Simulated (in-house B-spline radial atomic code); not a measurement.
# Mt⁷⁴⁺: binding energies from hole states

How much more does a second hole in Mt⁷⁴⁺ cost because of the first?

Method: Dirac-Hartree-Fock, average of configuration, Fermi nucleus, basis-set limit. Code: in-house B-spline radial atomic code version 1.

### Step 1. Starting point

- element: meitnerium (Z = 109)
- charge: +74
- electrons: 35
- configuration: [Ar] 3d10 4s2 4p5
- Hamiltonian: Dirac-Coulomb
- nucleus: Fermi, rms radius 6.020 fm

The outer shells:

[Ar] 3d10 4s2 4p5
```
[Ar] core
3d [↑↓][↑↓][↑↓][↑↓][↑↓]
4s [↑↓]
4p [↑↓][↑↓][↑ ]
```

The boxes draw the filling by Hund's rule, which heavy ions in jj coupling don't follow; these runs average over all states of the configuration.

The run's settings:

```ini
Z = 109
electrons = 35.0
configuration = [Ar] 3d10 4s2 4p5
hamiltonian = dirac
method = hf
spin_polarised = False
nucleus = fermi
rms_radius = 6.019619753085271
mass_number = 277
atomic_mass = 277.153525
speed_of_light = 137.035999084
```

The reference is known from an earlier run: -38745.331535 hartree in all. Up to eight levels, counted from the top:

| orbital | occupation | energy (eV) | <r> (bohr) |
| --- | --- | --- | --- |
| 3s1/2 | 2 | -14501.5 | 0.1104 |
| 3p1/2 | 2 | -14031.3 | 0.1024 |
| 3p3/2 | 4 | -11691.5 | 0.1237 |
| 3d3/2 | 4 | -10997.5 | 0.1055 |
| 3d5/2 | 6 | -10580.0 | 0.1114 |
| 4s1/2 | 2 | -6981.00 | 0.2220 |
| 4p1/2 | 1.66667 | -6757.56 | 0.2162 |
| 4p3/2 | 3.33333 | -5947.45 | 0.2466 |

Single holes known from earlier runs (ΔSCF): 1s 183817.8 eV, 3s 14495.3 eV, 3p3/2 11686.6 eV, 3d5/2 10573.8 eV, 4s 6980.21 eV, 4p 6216.73 eV.

### Step 2. The 3s and 3p3/2 holes

In configurations, a minus sign after the shell means j = l − 1/2 and a plus sign j = l + 1/2; the count of electrons follows.

The settings differ from step 1 so:

```diff
@@ -1,4 +1,4 @@
 Z = 109
-electrons = 35.0
-configuration = [Ar] 3d10 4s2 4p5
+electrons = 33.0
+configuration = 1s2 2s2 2p6 3s1 3p-2 3p+3 3d10 4s2 4p5
 hamiltonian = dirac
```

From the run's result record (rounded, not every field):

```text
{
  "status": "converged",
  "iterations": 8,
  "energy [hartree]": {"total": -37776.6859109, "kinetic": 54119.6784719, "nuclear": -96732.1221179, "coulomb": 5236.02061198, "exact_exchange": -400.262876932},
  "breit [hartree]": {"gaunt": 72.56668, "retardation": -7.019431, "frequency_dependence": -2.153267},
  "qed [hartree]": {"self_energy": 73.51572, "uehling": -24.90955, "wichmann_kroll": 1.550834},
  "recoil [hartree]": 0.04048496,
  "total_with_corrections [hartree]": -37663.0944354,
  "orbitals [hartree, bohr; first row names the columns]": [
    ["name", "occ", "eps", "<r>"],
    ["1s1/2", 2.0, -6779.7162, 0.01034],
    ["2s1/2", 2.0, -1528.9351, 0.042362],
    ["2p1/2", 2.0, -1492.1177, 0.033157],
    ["2p3/2", 4.0, -1147.9971, 0.04591],
    ["3s1/2", 1.0, -547.13668, 0.11008],
    ["3p1/2", 2.0, -529.96081, 0.10179],
    ["3p3/2", 3.0, -442.83252, 0.12339],
    ["3d3/2", 4.0, -418.77359, 0.1046],
    ["3d5/2", 6.0, -402.86982, 0.11039],
    ["4s1/2", 2.0, -265.88246, 0.21938],
    ["4p1/2", 1.6667, -258.0848, 0.21345],
    ["4p3/2", 3.3333, -227.28793, 0.24271]
  ],
  "sum_r [bohr^k]": {"-1": 888.1098, "1": 3.72347, "2": 0.6649282},
  "energy_minus_base [hartree]": 968.645624,
  "energy_minus_base_with_corrections [hartree]": 965.878696
}
```

It took 0.48 s on 1 thread, shared host.

energy_minus_base is the energy less that of the reference run.

### Step 3. The 3s and 4s holes

The settings differ from step 2 so:

```diff
@@ -2,3 +2,3 @@
 electrons = 33.0
-configuration = 1s2 2s2 2p6 3s1 3p-2 3p+3 3d10 4s2 4p5
+configuration = 1s2 2s2 2p6 3s1 3p6 3d10 4s1 4p5
 hamiltonian = dirac
```

From the record:

```text
{
  "status": "converged",
  "iterations": 17,
  "energy [hartree]": {"total": -37951.6718584, "kinetic": 54205.4258167, "nuclear": -97067.940592, "coulomb": 5317.83910905, "exact_exchange": -406.996192107},
  "breit [hartree]": {"gaunt": 73.17555, "retardation": -7.131823, "frequency_dependence": -2.27516},
  "qed [hartree]": {"self_energy": 73.25832, "uehling": -24.74792, "wichmann_kroll": 1.541932},
  "recoil [hartree]": 0.040494,
  "total_with_corrections [hartree]": -37837.8104607,
  "orbitals [hartree, bohr; first row names the columns]": [
    ["name", "occ", "eps", "<r>"],
    ["1s1/2", 2.0, -6775.5774, 0.010341],
    ["2s1/2", 2.0, -1525.3785, 0.042383],
    ["2p1/2", 2.0, -1488.3459, 0.03317],
    ["2p3/2", 4.0, -1144.7426, 0.045897],
    ["3s1/2", 1.0, -509.7577, 0.10228],
    ["3p1/2", 2.0, -527.6424, 0.10198],
    ["3p3/2", 4.0, -440.80841, 0.12307],
    ["3d3/2", 4.0, -416.4648, 0.10488],
    ["3d5/2", 6.0, -400.89041, 0.1107],
    ["4s1/2", 1.0, -301.12785, 0.22766],
    ["4p1/2", 1.6667, -256.86255, 0.21408],
    ["4p3/2", 3.3333, -226.36347, 0.24406]
  ],
  "sum_r [bohr^k]": {"-1": 891.1858, "1": 3.635627, "2": 0.6312642},
  "energy_minus_base [hartree]": 793.659676,
  "energy_minus_base_with_corrections [hartree]": 791.162671
}
```

Run time: 1 s. Hardware: 1 thread, shared host.

### Step 4. The 3d5/2 and 4p holes

The settings differ from step 3 so:

```diff
@@ -2,3 +2,3 @@
 electrons = 33.0
-configuration = 1s2 2s2 2p6 3s1 3p6 3d10 4s1 4p5
+configuration = 1s2 2s2 2p6 3s2 3p6 3d-4 3d+5 4s2 4p4
 hamiltonian = dirac
```

From the record:

```text
{
  "status": "converged",
  "iterations": 8,
  "energy [hartree]": {"total": -38123.7080818, "kinetic": 54784.4489631, "nuclear": -97827.401105, "coulomb": 5333.80198195, "exact_exchange": -414.557921822},
  "breit [hartree]": {"gaunt": 73.76276, "retardation": -7.17482, "frequency_dependence": -2.219339},
  "qed [hartree]": {"self_energy": 74.80184, "uehling": -25.33437, "wichmann_kroll": 1.574771},
  "recoil [hartree]": 0.04134343,
  "total_with_corrections [hartree]": -38008.2559005,
  "orbitals [hartree, bohr; first row names the columns]": [
    ["name", "occ", "eps", "<r>"],
    ["1s1/2", 2.0, -6773.3556, 0.010342],
    ["2s1/2", 2.0, -1525.278, 0.042355],
    ["2p1/2", 2.0, -1487.5001, 0.033189],
    ["2p3/2", 4.0, -1144.1421, 0.045908],
    ["3s1/2", 2.0, -544.78992, 0.11004],
    ["3p1/2", 2.0, -527.93918, 0.10201],
    ["3p3/2", 4.0, -440.86818, 0.12307],
    ["3d3/2", 4.0, -416.49549, 0.10487],
    ["3d5/2", 5.0, -400.8658, 0.1107],
    ["4s1/2", 2.0, -264.80202, 0.22008],
    ["4p1/2", 1.3333, -256.99735, 0.21412],
    ["4p3/2", 2.6667, -226.54461, 0.24398]
  ],
  "sum_r [bohr^k]": {"-1": 898.1708, "1": 3.621047, "2": 0.6232993},
  "energy_minus_base [hartree]": 621.623453,
  "energy_minus_base_with_corrections [hartree]": 620.717231
}
```

Run time: 0.53 s. Hardware: 1 thread, shared host.

### Step 5. The 3p3/2 and 4p holes

The settings differ from step 4 so:

```diff
@@ -2,3 +2,3 @@
 electrons = 33.0
-configuration = 1s2 2s2 2p6 3s2 3p6 3d-4 3d+5 4s2 4p4
+configuration = 1s2 2s2 2p6 3s2 3p-2 3p+3 3d10 4s2 4p4
 hamiltonian = dirac
```

From the record:

```text
{
  "status": "converged",
  "iterations": 8,
  "energy [hartree]": {"total": -38082.9549121, "kinetic": 54705.9282509, "nuclear": -97719.2248823, "coulomb": 5343.48998162, "exact_exchange": -413.148262276},
  "breit [hartree]": {"gaunt": 73.31387, "retardation": -7.09416, "frequency_dependence": -2.111644},
  "qed [hartree]": {"self_energy": 74.63973, "uehling": -25.33385, "wichmann_kroll": 1.574474},
  "recoil [hartree]": 0.04119249,
  "total_with_corrections [hartree]": -37967.9252912,
  "orbitals [hartree, bohr; first row names the columns]": [
    ["name", "occ", "eps", "<r>"],
    ["1s1/2", 2.0, -6774.0445, 0.010341],
    ["2s1/2", 2.0, -1524.8619, 0.04235],
    ["2p1/2", 2.0, -1487.3544, 0.033176],
    ["2p3/2", 4.0, -1143.664, 0.045943],
    ["3s1/2", 2.0, -543.98425, 0.11007],
    ["3p1/2", 2.0, -527.41473, 0.10204],
    ["3p3/2", 3.0, -440.81335, 0.12259],
    ["3d3/2", 4.0, -415.91652, 0.10496],
    ["3d5/2", 6.0, -400.15189, 0.11077],
    ["4s1/2", 2.0, -264.67759, 0.22018],
    ["4p1/2", 1.3333, -256.88873, 0.21421],
    ["4p3/2", 2.6667, -226.40494, 0.24464]
  ],
  "sum_r [bohr^k]": {"-1": 897.1785, "1": 3.610339, "2": 0.6204784},
  "energy_minus_base [hartree]": 662.376623,
  "energy_minus_base_with_corrections [hartree]": 661.047841
}
```

Wall time 0.54 s (1 thread, shared host).

Radial density 4πr²n(r) and radial functions P(r) = rR(r):

```
r (bohr)      4πr²n    3p3/2    4p3/2
0.000925      56.99   0.0196   0.0120
 0.00133      82.12   0.0373   0.0229
 0.00190      112.7   0.0695   0.0427
 0.00272      146.5   0.1283   0.0786
 0.00390      176.3   0.2325   0.1424
 0.00558      191.5   0.4080   0.2493
 0.00800      184.7   0.6879   0.4190
  0.0115      164.6   1.0915   0.6607
  0.0164      161.7   1.5577   0.9311
  0.0235      192.4   1.9103   1.1096
  0.0337      211.0   1.7474   0.9332
  0.0483      176.1   0.6333   0.1483
  0.0691      169.9  -1.3177  -1.0266
  0.0990      186.2  -2.9389  -1.4843
   0.142      104.1  -2.8057  -0.0653
   0.203      51.12  -1.3358   2.0401
   0.291      23.60  -0.2644   2.1317
   0.417      2.028  -0.0142   0.7230
   0.598    0.01466   0.0001   0.0675
   0.856  3.718e-06   0.0000   0.0011
```

Clear maxima of the radial density (full grid of the record): 0.0056, 0.034, 0.083 bohr.

### Step 6. The 1s and 1s holes

The settings differ from step 5 so:

```diff
@@ -2,3 +2,3 @@
 electrons = 33.0
-configuration = 1s2 2s2 2p6 3s2 3p-2 3p+3 3d10 4s2 4p4
+configuration = 2s2 2p6 3s2 3p6 3d10 4s2 4p5
 hamiltonian = dirac
```

From the record:

```text
{
  "status": "converged",
  "iterations": 8,
  "energy [hartree]": {"total": -25145.6603558, "kinetic": 33815.4844796, "nuclear": -63287.468003, "coulomb": 4649.19040634, "exact_exchange": -322.867238751},
  "breit [hartree]": {"gaunt": 23.32704, "retardation": -2.163482, "frequency_dependence": -0.1435126},
  "qed [hartree]": {"self_energy": 21.89232, "uehling": -6.547773, "wichmann_kroll": 0.4054454},
  "recoil [hartree]": 0.03657869,
  "total_with_corrections [hartree]": -25108.8537344,
  "orbitals [hartree, bohr; first row names the columns]": [
    ["name", "occ", "eps", "<r>"],
    ["2s1/2", 2.0, -1565.7067, 0.041694],
    ["2p1/2", 2.0, -1545.6708, 0.032276],
    ["2p3/2", 4.0, -1177.9656, 0.045074],
    ["3s1/2", 2.0, -556.18563, 0.10832],
    ["3p1/2", 2.0, -542.71915, 0.099674],
    ["3p3/2", 4.0, -450.22426, 0.12097],
    ["3d3/2", 4.0, -424.70795, 0.10295],
    ["3d5/2", 6.0, -407.98384, 0.10892],
    ["4s1/2", 2.0, -268.79121, 0.2173],
    ["4p1/2", 1.6667, -261.76028, 0.21042],
    ["4p3/2", 3.3333, -229.62868, 0.24083]
  ],
  "sum_r [bohr^k]": {"-1": 580.7952, "1": 3.881485, "2": 0.6788064},
  "energy_minus_base [hartree]": 13599.6712,
  "energy_minus_base_with_corrections [hartree]": 13520.1194
}
```

It took 0.45 s on 1 thread, shared host.

### Step 7. Results

| two holes | ΔSCF (eV) | less the two single holes (eV) |
| --- | --- | --- |
| 3s and 3p3/2 | 26358.2 | 176.33 |
| 3s and 4s | 21596.6 | 121.07 |
| 3d5/2 and 4p | 16915.2 | 124.67 |
| 3p3/2 and 4p | 18024.2 | 120.90 |
| 1s and 1s | 370065.9 | 2430.40 |

What this shows: Two holes cost more than the sum of each, because the second electron leaves a more charged ion. The excess runs from 120.9 eV (3p3/2 and 4p) to 2430.4 eV (1s and 1s); it tends to be largest where both holes are compact. Two partly filled shells share a symmetry and can mix in the average, which may lower the energy, in these hole states: 3s and 3p3/2; 3s and 4s; 3p3/2 and 4p; 3p3/2. Values are for the free ion, measured from the vacuum level.
